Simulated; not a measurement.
# SnCl: the effect of target pressure

The system is SnCl.

```
Sn Cl
1.0
     3.49755    0.00000    0.00000
    -1.74877    3.02896    0.00000
     0.00000    0.00000   10.06221
Sn Cl
2 2
Direct
  0.66667 0.33333 0.82051
  0.33333 0.66667 0.32051
  0.66667 0.33333 0.55449
  0.33333 0.66667 0.05449
```

The cell comes from a database or a generator and needn't be the stable form of this composition.

Alike in all runs:

```yaml
Program: an electronic-structure code
Task: relaxation of cell and atoms
Functional: PBE
Potentials_or_basis: built-in PAW
Cutoff: "420 eV (not typed: the program's choice for these potentials)"
k_mesh: 9 × 9 × 3
Occupations: fermi-dirac, width 0.05 eV
Spin: no spin polarisation
```

Each run relaxes the cell or the atoms first.

```tsv
target pressure	relaxed volume (Å³/atom)
0 GPa	27.14
2 GPa	25.24
5 GPa	?
10 GPa	21.93
20 GPa	19.80
30 GPa	18.41
```

**Question.** What does the run with target pressure 5 GPa give?

**Answer.** Relaxed volume 23.64 Å³/atom.

Worked out: A parabola through the other rows of the relaxed volume, of slope -0.454 Å³/atom per GPa there, gives 24.21 Å³/atom, against the run's 23.64.

Caveats: the plane-wave basis is chosen anew once the cell has moved, so the energies of steps on either side of that aren't comparable; the volume moved by over 15 % (some runs).

Time and hardware: 6 timed runs behind this (PBE cell relaxation; inputs of 4 atoms) took 20 to 27 s of wall time each (median 23 s), on 2 threads of Arm Neoverse V2. Launch command: `dft run input.yaml --threads 2 --pin off --max-ram 5632MiB --backend cpu --events-out ev --progress --plain --runs-dir out`. The hosts were shared with other jobs. The program was a development build.
